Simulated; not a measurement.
# TaO2: altered inputs and their outcomes

This session on TaO2 sets out to alter the input in ways that users do by mistake, and trace each outcome to its cause.

Method: DFT r2SCAN, scalar-relativistic, plane waves, PAW for the base; runs at other levels say so in their headings and inputs.

1 further run of the same task is left out (set aside as unsound or not needed). Runs told in other sessions of the task aren't counted.

### 1 The structure to begin with

The structure is tetragonal, space group P4_2/mnm (No. 136). The conventional cell has a = 5.007 Å, b = 5.007 Å, c = 2.876 Å, α = 90.00°, β = 90.00°, γ = 90.00°. Ta (site symmetry mmm) has 6 O at 2.02 to 2.09 Å in its first shell of neighbours. O (site symmetry m2m) has 3 Ta at 2.02 to 2.09 Å in its first shell of neighbours.

Structure file:

```
Ta O
1.0
     5.00715    0.00000    0.00000
     0.00000    5.00715    0.00000
     0.00000    0.00000    2.87610
Ta O
2 4
Direct
  0.00000 0.00000 0.50000
  0.50000 0.50000 0.00000
  0.71472 0.28528 0.50000
  0.28528 0.71472 0.50000
  0.21472 0.21472 0.00000
  0.78528 0.78528 0.00000
```

Source of the structure: the Materials Project (structure only). It is taken as it stands there.

### 2 The base input

The input, input.yaml:

```yaml
crystal:
  lattice:
    - [5.007146, 0.0, 0.0]
    - [0.0, 5.007146, 0.0]
    - [0.0, 0.0, 2.876101]
  atoms:
    - { symbol: Ta, position: [0.0, 0.0, 0.5] }
    - { symbol: Ta, position: [0.5, 0.5, 0.0] }
    - { symbol: O, position: [0.714724, 0.285276, 0.5] }
    - { symbol: O, position: [0.285276, 0.714724, 0.5] }
    - { symbol: O, position: [0.214724, 0.214724, 0.0] }
    - { symbol: O, position: [0.785276, 0.785276, 0.0] }
basis:
  ecutwfc: 500
kpoints:
  mp_grid: { grid: [8, 8, 12] }
hamiltonian:
  xc: r2scan
scf:
  occupations: { method: gaussian, width: 0.1 }
output:
  forces: true
  stress: true
  eigenvalues: true
  populations: true
  write_density: true
  write_potential: true
  elf: true
  volumetric_format: npy
```

Its results, from an earlier run: -3694.8975 eV/atom at zero smearing, pressure -6.82 GPa, largest force 0.040 eV/Å, no gap on the mesh, in 7 SCF cycles and 43 s.

The trials below also drop the population analysis, and some take a cap on SCF cycles, a coarser mesh or a wider smearing so that they end quickly.

### 3 Trial 1: the input is changed

The input, input.yaml:

```yaml
crystal:
  lattice:
    - [9.4621383771, 0.0, 0.0]
    - [0.0, 9.4621383771, 0.0]
    - [0.0, 0.0, 5.4350453629]
  atoms:
    - { symbol: Ta, position: [0.0, 0.0, 0.5] }
    - { symbol: Ta, position: [0.5, 0.5, 0.0] }
    - { symbol: O, position: [0.714724, 0.285276, 0.5] }
    - { symbol: O, position: [0.285276, 0.714724, 0.5] }
    - { symbol: O, position: [0.214724, 0.214724, 0.0] }
    - { symbol: O, position: [0.785276, 0.785276, 0.0] }
basis:
  ecutwfc: 500
kpoints:
  mp_grid: { grid: [2, 2, 4] }
hamiltonian:
  xc: r2scan
scf:
  occupations: { method: gaussian, width: 0.1 }
  max_iter: 67
output:
  forces: true
  stress: true
  eigenvalues: true
```

The run is started by

```bash
> dft run input.yaml --threads 1 --pin off --max-ram 2560MiB --backend cpu --events-out ev --progress --plain --runs-dir out
```

Log:

```text
Warning: RAYON_NUM_THREADS=1 ignored (pool sized by the plan → 1); use --threads N
band count auto-derived: 32, from the close of a first SCF at 31 (N_el = 50.0; filled up to band 25; 31 by the electrons, moments and atoms)
Engine: dft, x86_64-unknown-linux-gnu
Pseudopotentials: kind: paw
Pseudopotential: Ta, paw, valence charge 13, recommended cutoff 500 eV (meta_gga), Ta.paw
Pseudopotential: O, paw, valence charge 6, recommended cutoff 500 eV (meta_gga), O.paw
Functional definition: r2SCAN
  parameter k0 = 0.174
  parameter k1 = 0.065
  parameter a1 = 4.9479
  exchange = r2scan_x(k0 = k0, k1 = k1, a1 = a1)
  correlation = r2scan_c
Crystal: 6 atoms, lattice volume = 486.611 Å³
Basis set: ecut = 500 eV, 12367 PW (Γ), exchange–correlation on 288×288×160 points (64 copies of the dense FFT grid, shifted against one another)
Bands: 31, of which v1, the nominal top of the filled ones, is band 25 counted from 1 (24 counted from 0)
Symmetry: 16 space group operations
Space group: P42/mnm (ITA 136), of the structure as read, at distance tolerance 7.9e-5 Å
k-points: 9 of 16
Non-local potential: Ta, projectors of the file, l = 0: 3, l = 1: 2, l = 2: 2, l = 3: 1
Non-local potential: O, projectors of the file, l = 0: 2, l = 1: 2, l = 2: 1
PAW form: soft (Blöchl's): semilocal exchange-correlation on the pseudo side does not see the compensation charge
PAW frozen core: Ta, regenerated for the run's functional (the file was generated under x = pbe(κ = 0.804, μ = 0.2195149727645171), c = pbe(β = 0.06672455060314922))
PAW frozen core: O, regenerated for the run's functional (the file was generated under x = pbe(κ = 0.804, μ = 0.2195149727645171), c = pbe(β = 0.06672455060314922))
PAW one-centre angular grid: Ta, 590 points (default); XC on 160 Gauss nodes
PAW one-centre angular grid: O, 302 points (default); XC on 160 Gauss nodes
Initial density: superposition of atomic densities (neutral atoms: chi_scale 0, normalization atom), corrected by the library's trained network
Initial wavefunctions: pseudopotential atomic-orbital guess
Functional: x = r2scan, c = r2scan; τ floored in thin density (d = 2e-4 eV/Å³)
SCF iter   1: F=—  HF=-22118.715990 eV  |F-HF|=—  |Δ(HF+E_count)|=         —  Δρ=2.38e-2  dr2=5.08e0  dr2_τ=1.87e-1  ethr=1.77e-3  ⟨swp⟩=5.0  Hψ=1031  notcnv=0
preconditioner: auto → LDOS  [metal: Δε(μ)=0.022 eV  Ē_g=0.426 eV  σ=0.100 eV  W_gap=0.12  n_scr=46 (ndim 8)  ℏωp=8.6 eV  f_vac=0.450  D(μ)=57.78/eV (n_scr^D=800)  β→1.0]
SCF iter   2: F=—  HF=-22118.710171 eV  |F-HF|=—  |Δ(HF+E_count)|=   5.82e-3  Δρ=1.30e-2  dr2=1.11e0  dr2_τ=4.67e-1  ethr=1.77e-3  ⟨swp⟩=2.2  Hψ=558  notcnv=0
SCF iter   3: F=—  HF=-22119.122310 eV  |F-HF|=—  |Δ(HF+E_count)|=   4.12e-1  Δρ=4.19e-2  dr2=1.75e1  dr2_τ=7.14e-1  ethr=1.77e-3  ⟨swp⟩=2.0  Hψ=395  notcnv=0  recentre
SCF iter   4: F=—  HF=-22118.992887 eV  |F-HF|=—  |Δ(HF+E_count)|=   1.29e-1  Δρ=2.83e-2  dr2=7.07e0  dr2_τ=2.22e-1  ethr=1.77e-3  ⟨swp⟩=2.3  Hψ=410  notcnv=0
SCF iter   5: F=—  HF=-22118.998266 eV  |F-HF|=—  |Δ(HF+E_count)|=   5.38e-3  Δρ=2.85e-2  dr2=7.83e0  dr2_τ=2.55e-1  ethr=1.77e-3  ⟨swp⟩=1.2  Hψ=297  notcnv=0
SCF iter   6: F=—  HF=-22118.951387 eV  |F-HF|=—  |Δ(HF+E_count)|=   4.69e-2  Δρ=1.95e-2  dr2=3.55e0  dr2_τ=1.57e-1  ethr=1.77e-3  ⟨swp⟩=1.3  Hψ=306  notcnv=0
SCF iter   7: F=—  HF=-22119.013922 eV  |F-HF|=—  |Δ(HF+E_count)|=   6.25e-2  Δρ=1.62e-2  dr2=2.57e0  dr2_τ=1.45e-1  ethr=1.77e-3  ⟨swp⟩=1.2  Hψ=297  notcnv=0
SCF iter   8: F=—  HF=-22119.024032 eV  |F-HF|=—  |Δ(HF+E_count)|=   1.01e-2  Δρ=7.88e-3  dr2=3.18e-1  dr2_τ=6.33e-2  ethr=1.77e-3  ⟨swp⟩=1.0  Hψ=279  notcnv=0
SCF iter   9: F=—  HF=-22119.129923 eV  |F-HF|=—  |Δ(HF+E_count)|=   1.06e-1  Δρ=6.32e-3  dr2=3.66e-1  dr2_τ=1.88e-2  ethr=6.36e-4  ⟨swp⟩=3.0  Hψ=542  notcnv=0
SCF iter  10: F=—  HF=-22119.144868 eV  |F-HF|=—  |Δ(HF+E_count)|=   1.49e-2  Δρ=4.54e-3  dr2=1.76e-1  dr2_τ=7.88e-3  ethr=6.36e-4  ⟨swp⟩=1.0  Hψ=279  notcnv=0
[... 5 lines left out ...]
SCF iter  16: F=—  HF=-22119.177523 eV  |F-HF|=—  |Δ(HF+E_count)|=   1.53e-4  Δρ=1.87e-4  dr2=2.87e-4  dr2_τ=1.14e-5  ethr=9.82e-7  ⟨swp⟩=2.3  Hψ=396  notcnv=0
SCF iter  17: F=—  HF=-22119.177530 eV  |F-HF|=—  |Δ(HF+E_count)|=   6.47e-6  Δρ=3.47e-5  dr2=8.61e-6  dr2_τ=2.25e-7  ethr=5.75e-7  ⟨swp⟩=1.1  Hψ=280  notcnv=0
SCF iter  18: F=—  HF=-22119.177597 eV  |F-HF|=—  |Δ(HF+E_count)|=   6.70e-5  Δρ=3.52e-5  dr2=1.24e-5  dr2_τ=6.10e-7  ethr=1.72e-8  ⟨swp⟩=2.0  Hψ=384  notcnv=0
SCF iter  19: F=—  HF=-22119.177594 eV  |F-HF|=—  |Δ(HF+E_count)|=   2.37e-6  Δρ=1.23e-5  dr2=1.35e-6  dr2_τ=7.25e-8  ethr=1.72e-8  ⟨swp⟩=1.3  Hψ=283  notcnv=0
SCF iter  20: F=—  HF=-22119.177594 eV  |F-HF|=—  |Δ(HF+E_count)|=   2.79e-8  Δρ=8.16e-6  dr2=6.30e-7  dr2_τ=1.45e-8  ethr=2.70e-9  ⟨swp⟩=1.2  Hψ=281  notcnv=0
SCF iter  21: F=-22119.177594 eV  HF=-22119.177594 eV  |F-HF|=4.05e-8  |Δ(HF+E_count)|=   4.98e-9  Δρ=2.53e-6  dr2=5.04e-8  dr2_τ=3.99e-9  ethr=2.00e-10  ⟨swp⟩=3.2  Hψ=965  notcnv=0
SCF 1, on 31 bands, converged in 21 iterations: F = -22119.177594 eV; the run's SCF on all bands comes behind
The result of the SCF on 31 bands, without a stress, told ahead of the SCF on all bands, whose result is the run's:
SCF converged after 21 iterations
Free energy (F): -22119.177594 eV
Harris-Foulkes:  -22119.177594 eV  (|F-HF|=4.05e-8)
Internal energy: -22118.924748 eV  (E = F + TS)
E sigma→0 (E₀):  -22119.051171 eV
Entropy (-TS):   -0.252847 eV (-42.141 meV/atom)
Fermi energy:    -3.821941 eV
--- Per-component energies (eV) ---
  E_band       = -1066.549240
  E_kinetic    = 1373.461498
  E_local      = -5633.870563  (includes V_loc(G=0)·N_el)
  E_nonlocal   = 220.018538
  E_hartree    = 2054.932477
  E_xc         = -664.429998
  E_vxc        = -820.454459  (∫ρ·V_xc dr)
  E_paw        = -17472.724426  (= ΣΔE_a)
  E_vpaw       = -369.722527  (= ΣTr[D̂ρ^β])
  E_aug_tail   = 0.003885  (compensation charges beyond the density's cutoff)
  E_vtau       = 54.150722  (kinetic-family band-sum trace: ∫τ·v_τ [+ j·A + Jᵃ·Aᵃ] dr)
  E_ewald      = -1994.675835
  E_core_change = -1.640324  (= ΣΔE_core)
  E_smearing   = -0.252847  (= −TS)
  E_closure    = 0.000000  (closes the sum)
  Σ components = -22119.177594   (vs F -22119.177594, Δ=0.00e0)
--- Forces (eV/Å), atoms counted from 1 ---
  atom   1  Ta     0.00000000    -0.00000000     0.00000000
  atom   2  Ta     0.00000000    -0.00000000     0.00000000
  atom   3  O     -0.04202444     0.04202444     0.00000000
  atom   4  O      0.04202444    -0.04202444     0.00000000
  atom   5  O     -0.04202444    -0.04202444     0.00000000
  atom   6  O      0.04202444     0.04202444     0.00000000
  max |Σ_I F_I| component: 6.94e-18 eV/Å
--- Band table (eV; the first three rows and the last of 9) ---
  k-point 0: bands = ["-75.7768", "-75.7768", "-41.6491", "-41.6491", "-41.4038", "-41.4038", "-41.3320", "-41.3320", "-19.7264", "-19.7246", "-19.7246", "-19.7239", "-5.0454", "-4.6160", "-4.3562", "-4.2037", "-4.2037", "-4.0700", "-4.0280", "-4.0280", "-3.9700", "-3.9675", "-3.9248", "-3.9204", "-3.9078", "-3.8710", "-3.8710", "-3.8409", "-3.5203", "-3.3197", "-3.2676"]
  k-point 1: bands = ["-75.7768", "-75.7768", "-41.6491", "-41.6491", "-41.4038", "-41.4038", "-41.3320", "-41.3320", "-19.7256", "-19.7243", "-19.7243", "-19.7239", "-4.9009", "-4.5345", "-4.4146", "-4.2351", "-4.2351", "-4.2043", "-4.0227", "-4.0227", "-3.9558", "-3.9471", "-3.9415", "-3.8785", "-3.8785", "-3.8486", "-3.7626", "-3.6726", "-3.5415", "-3.3171", "-3.2868"]
  k-point 2: bands = ["-75.7768", "-75.7768", "-41.6491", "-41.6491", "-41.4038", "-41.4038", "-41.3321", "-41.3321", "-19.7244", "-19.7244", "-19.7240", "-19.7240", "-4.6501", "-4.6501", "-4.3692", "-4.3692", "-4.2583", "-4.2583", "-4.0305", "-4.0305", "-3.8846", "-3.8846", "-3.8846", "-3.8846", "-3.7940", "-3.7940", "-3.6772", "-3.6772", "-3.3593", "-3.3593", "-3.3030"]
  k-point 8: bands = ["-75.7768", "-75.7768", "-41.6491", "-41.6491", "-41.4038", "-41.4038", "-41.3321", "-41.3321", "-19.7243", "-19.7243", "-19.7241", "-19.7241", "-4.6681", "-4.6681", "-4.3466", "-4.3466", "-4.2574", "-4.2574", "-4.0462", "-4.0462", "-3.8781", "-3.8781", "-3.8730", "-3.8730", "-3.7940", "-3.7940", "-3.6567", "-3.6567", "-3.3835", "-3.3835", "-3.3050"]
Bands: 32, of which v1, the nominal top of the filled ones, is band 25 counted from 1 (24 counted from 0)
Initial density: handed on by an earlier stage of this run
iter 1 solved again at ethr=3.84e-6 eV; its pass at ethr=3.10e-3 eV (dr2=1.92e-3 eV) is discarded
SCF iter   1: F=—  HF=-22119.177527 eV  |F-HF|=—  |Δ(HF+E_count)|=         —  Δρ=1.72e-6  dr2=1.89e-8  dr2_τ=2.09e-9  ethr=3.84e-6  ⟨swp⟩=3.0  Hψ=1821  notcnv=0
eigensolver tolerance schedule: the retry pair's looser diagonalisation over-reported the residual by 101460.06 of it (diagonalisation noise at an unbounded share of the residual, at the tolerance the schedule requests for it); recorded, not acted on — ethr = c·dr2/N_el stays at c = 1.0e-1
preconditioner: auto → LDOS  [metal: Δε(μ)=0.047 eV  Ē_g=0.647 eV  σ=0.100 eV  W_gap=0.26  n_scr=46 (ndim 8)  ℏωp=8.6 eV  f_vac=0.457  D(μ)=50.57/eV (n_scr^D=662)  β→1.0]
SCF iter   2: F=—  HF=-22119.177594 eV  |F-HF|=—  |Δ(HF+E_count)|=   6.75e-5  Δρ=2.84e-6  dr2=5.93e-8  dr2_τ=4.79e-9  ethr=3.78e-11  ⟨swp⟩=7.6  Hψ=1434  notcnv=0
SCF iter   3: F=-22119.177594 eV  HF=-22119.177594 eV  |F-HF|=1.32e-9  |Δ(HF+E_count)|=   1.10e-9  Δρ=1.22e-6  dr2=3.78e-9  dr2_τ=4.51e-10  ethr=3.78e-11  ⟨swp⟩=2.0  Hψ=863  notcnv=0
SCF 2 converged in 3 iterations: F = -22119.177594 eV  dr2 = 3.78e-9
SCF converged after 24 iterations (21 of them on 31 bands)
Free energy (F): -22119.177594 eV
Harris-Foulkes:  -22119.177594 eV  (|F-HF|=1.32e-9)
Internal energy: -22118.924753 eV  (E = F + TS)
E sigma→0 (E₀):  -22119.051174 eV
Entropy (-TS):   -0.252842 eV (-42.140 meV/atom)
Fermi energy:    -3.821932 eV
--- Per-component energies (eV) ---
  E_band       = -1066.548493
  E_kinetic    = 1373.460404
  E_local      = -5633.867123  (includes V_loc(G=0)·N_el)
  E_nonlocal   = 220.018585
  E_hartree    = 2054.929994
  E_xc         = -664.429831
  E_vxc        = -820.454275  (∫ρ·V_xc dr)
  E_paw        = -17472.724509  (= ΣΔE_a)
  E_vpaw       = -369.722588  (= ΣTr[D̂ρ^β])
  E_aug_tail   = 0.003885  (compensation charges beyond the density's cutoff)
  E_vtau       = 54.150709  (kinetic-family band-sum trace: ∫τ·v_τ [+ j·A + Jᵃ·Aᵃ] dr)
  E_ewald      = -1994.675835
  E_core_change = -1.640324  (= ΣΔE_core)
  E_smearing   = -0.252842  (= −TS)
  E_closure    = 0.000000  (closes the sum)
  Σ components = -22119.177594   (vs F -22119.177594, Δ=0.00e0)
--- Forces (eV/Å), atoms counted from 1 ---
  atom   1  Ta     0.00000000    -0.00000000     0.00000000
  atom   2  Ta     0.00000000     0.00000000     0.00000000
  atom   3  O     -0.04202511     0.04202511     0.00000000
  atom   4  O      0.04202511    -0.04202511     0.00000000
  atom   5  O     -0.04202511    -0.04202511     0.00000000
  atom   6  O      0.04202511     0.04202511     0.00000000
  max |Σ_I F_I| component: 2.78e-17 eV/Å
--- Stress (GPa, compression-positive) ---
       -4.449896       0.000000       0.000000
        0.000000      -4.449896       0.000000
        0.000000       0.000000      -3.420471
  P = ⅓ Tr σ = -4.1068 GPa (-41.068 kbar)
--- Band table (eV; the first three rows and the last of 9) ---
  k-point 0: bands = ["-75.7768", "-75.7768", "-41.6491", "-41.6491", "-41.4038", "-41.4038", "-41.3320", "-41.3319", "-19.7264", "-19.7246", "-19.7246", "-19.7239", "-5.0454", "-4.6160", "-4.3562", "-4.2037", "-4.2037", "-4.0700", "-4.0280", "-4.0280", "-3.9700", "-3.9674", "-3.9248", "-3.9203", "-3.9078", "-3.8710", "-3.8710", "-3.8409", "-3.5203", "-3.3197", "-3.2676", "-3.2676"]
  k-point 1: bands = ["-75.7768", "-75.7768", "-41.6491", "-41.6491", "-41.4038", "-41.4038", "-41.3320", "-41.3320", "-19.7256", "-19.7243", "-19.7243", "-19.7239", "-4.9009", "-4.5345", "-4.4146", "-4.2351", "-4.2351", "-4.2043", "-4.0227", "-4.0227", "-3.9558", "-3.9471", "-3.9415", "-3.8785", "-3.8785", "-3.8486", "-3.7626", "-3.6726", "-3.5415", "-3.3171", "-3.2868", "-3.2868"]
  k-point 2: bands = ["-75.7768", "-75.7768", "-41.6491", "-41.6491", "-41.4038", "-41.4038", "-41.3321", "-41.3321", "-19.7243", "-19.7243", "-19.7240", "-19.7240", "-4.6501", "-4.6501", "-4.3692", "-4.3692", "-4.2583", "-4.2583", "-4.0305", "-4.0305", "-3.8846", "-3.8846", "-3.8845", "-3.8845", "-3.7940", "-3.7940", "-3.6772", "-3.6772", "-3.3593", "-3.3593", "-3.3030", "-3.3030"]
  k-point 8: bands = ["-75.7768", "-75.7768", "-41.6491", "-41.6491", "-41.4038", "-41.4038", "-41.3321", "-41.3321", "-19.7243", "-19.7243", "-19.7241", "-19.7241", "-4.6681", "-4.6681", "-4.3466", "-4.3466", "-4.2574", "-4.2574", "-4.0462", "-4.0462", "-3.8781", "-3.8781", "-3.8730", "-3.8730", "-3.7940", "-3.7940", "-3.6567", "-3.6567", "-3.3835", "-3.3835", "-3.3049", "-3.3049"]
```

It took 73 s on 1 thread of Oxide Virtual Turin-like (Zen 5), shared host; peak memory 1.5 GiB.

What went wrong: The run finishes without an error. The fault is lattice vectors in bohr read as angstrom. Every length is 1.89 times too long, so the atoms are nearly free. It gives an energy at zero smearing 8.39 eV per atom above the sound run's and a pressure of -4.1 GPa against -6.8. The cure is the vectors in angstrom.

### 4 Trial 2: the input is changed

input.yaml, as its differences from that of step 2:

```diff
@@ -18,2 +18,3 @@
   xc: r2scan
+  hubbard: { sites: [{ species: Fe, l: d, u_eff: 4.0 }] }
 scf:
@@ -24,6 +25 @@
   eigenvalues: true
-  populations: true
-  write_density: true
-  write_potential: true
-  elf: true
-  volumetric_format: npy
```

The run is started by

```bash
> dft run input.yaml --threads 1 --pin off --max-ram 2560MiB --backend cpu --events-out ev --progress --plain --runs-dir out
```

Log:

```text
Error: inconsistent input (hamiltonian.hubbard.sites[].species, crystal.atoms): hamiltonian.hubbard: Fe is not a species of this cell
```

Wall time 0.45 s (1 thread of Oxide Virtual Turin-like (Zen 5), shared host); peak memory 0.1 GiB.

What went wrong: The input was turned down. The fault is a Hubbard U on a species that isn't in the cell. The entry names no atom of the cell. The cure is the entry removed.

### 5 Trial 3: the input is changed

input.yaml, as its differences from that of step 2:

```diff
@@ -15,3 +15,3 @@
 kpoints:
-  mp_grid: { grid: [8, 8, 12] }
+  mp_grid: { grid: [1, 1, 1] }
 hamiltonian:
@@ -24,6 +24 @@
   eigenvalues: true
-  populations: true
-  write_density: true
-  write_potential: true
-  elf: true
-  volumetric_format: npy
```

The run is started by

```bash
> dft run input.yaml --threads 1 --pin off --max-ram 2560MiB --backend cpu --events-out ev --progress --plain --runs-dir out
```

Log, shortened:

```text
Warning: RAYON_NUM_THREADS=1 ignored (pool sized by the plan → 1); use --threads N
[...]
Pseudopotentials: kind: paw
Pseudopotential: Ta, paw, valence charge 13, recommended cutoff 500 eV (meta_gga), Ta.paw
Pseudopotential: O, paw, valence charge 6, recommended cutoff 500 eV (meta_gga), O.paw
Functional definition: r2SCAN
[...]
Crystal: 6 atoms, lattice volume = 72.108 Å³
Basis set: ecut = 500 eV, 1815 PW (Γ), exchange–correlation on 160×160×96 points (64 copies of the dense FFT grid, shifted against one another)
Bands: 31, of which v1, the nominal top of the filled ones, is band 25 counted from 1 (24 counted from 0)
Symmetry: 16 space group operations
Space group: P42/mnm (ITA 136), of the structure as read, at distance tolerance 4.2e-5 Å
k-points: 1
[...]
SCF iter   1: F=—  HF=-22163.509175 eV  |F-HF|=—  |Δ(HF+E_count)|=         —  Δρ=6.75e-2  dr2=2.87e0  dr2_τ=8.93e-1  ethr=1.77e-3  ⟨swp⟩=5.0  Hψ=131  notcnv=0
[...]
SCF iter   8: F=-22163.043521 eV  HF=-22163.043521 eV  |F-HF|=6.55e-9  |Δ(HF+E_count)|=   2.46e-7  Δρ=3.75e-6  dr2=3.17e-9  dr2_τ=1.89e-9  ethr=2.00e-10  ⟨swp⟩=7.0  Hψ=120  notcnv=0
[...]
SCF converged after 8 iterations
Free energy (F): -22163.043521 eV
[...]
E sigma→0 (E₀):  -22163.039591 eV
Entropy (-TS):   -0.007860 eV (-1.310 meV/atom)
Fermi energy:    11.670139 eV
[...]
--- Forces (eV/Å), atoms counted from 1 ---
  atom   1  Ta    -0.00000000    -0.00000000     0.00000000
  atom   2  Ta    -0.00000000     0.00000000     0.00000000
  atom   3  O     -2.80412597     2.80412597     0.00000000
  atom   4  O      2.80412597    -2.80412597     0.00000000
  atom   5  O     -2.80412597    -2.80412597     0.00000000
  atom   6  O      2.80412597     2.80412597     0.00000000
[...]
--- Stress (GPa, compression-positive) ---
       -8.213665       0.000000       0.000000
        0.000000      -8.213665       0.000000
        0.000000       0.000000      44.389933
  P = ⅓ Tr σ = 9.3209 GPa (93.209 kbar)
--- Band table (eV) ---
[...]
```

Wall time 3.5 s (1 thread of Oxide Virtual Turin-like (Zen 5), shared host); peak memory 0.49 GiB.

**Diagnosis.** The run ends without an error, yet its numbers are not those of the crystal and state that were meant. The fault is one k-point for a metal. One point can't sample a Fermi surface. It gives an energy at zero smearing 1.06 eV per atom above the sound run's, a pressure of 9.3 GPa against -6.8, a largest force of 3.97 eV/Å against 0.04 and a gap of 0.33 eV where the sound run has none. Remedy: a converged mesh.

(Part 1 of 2 ends here.)
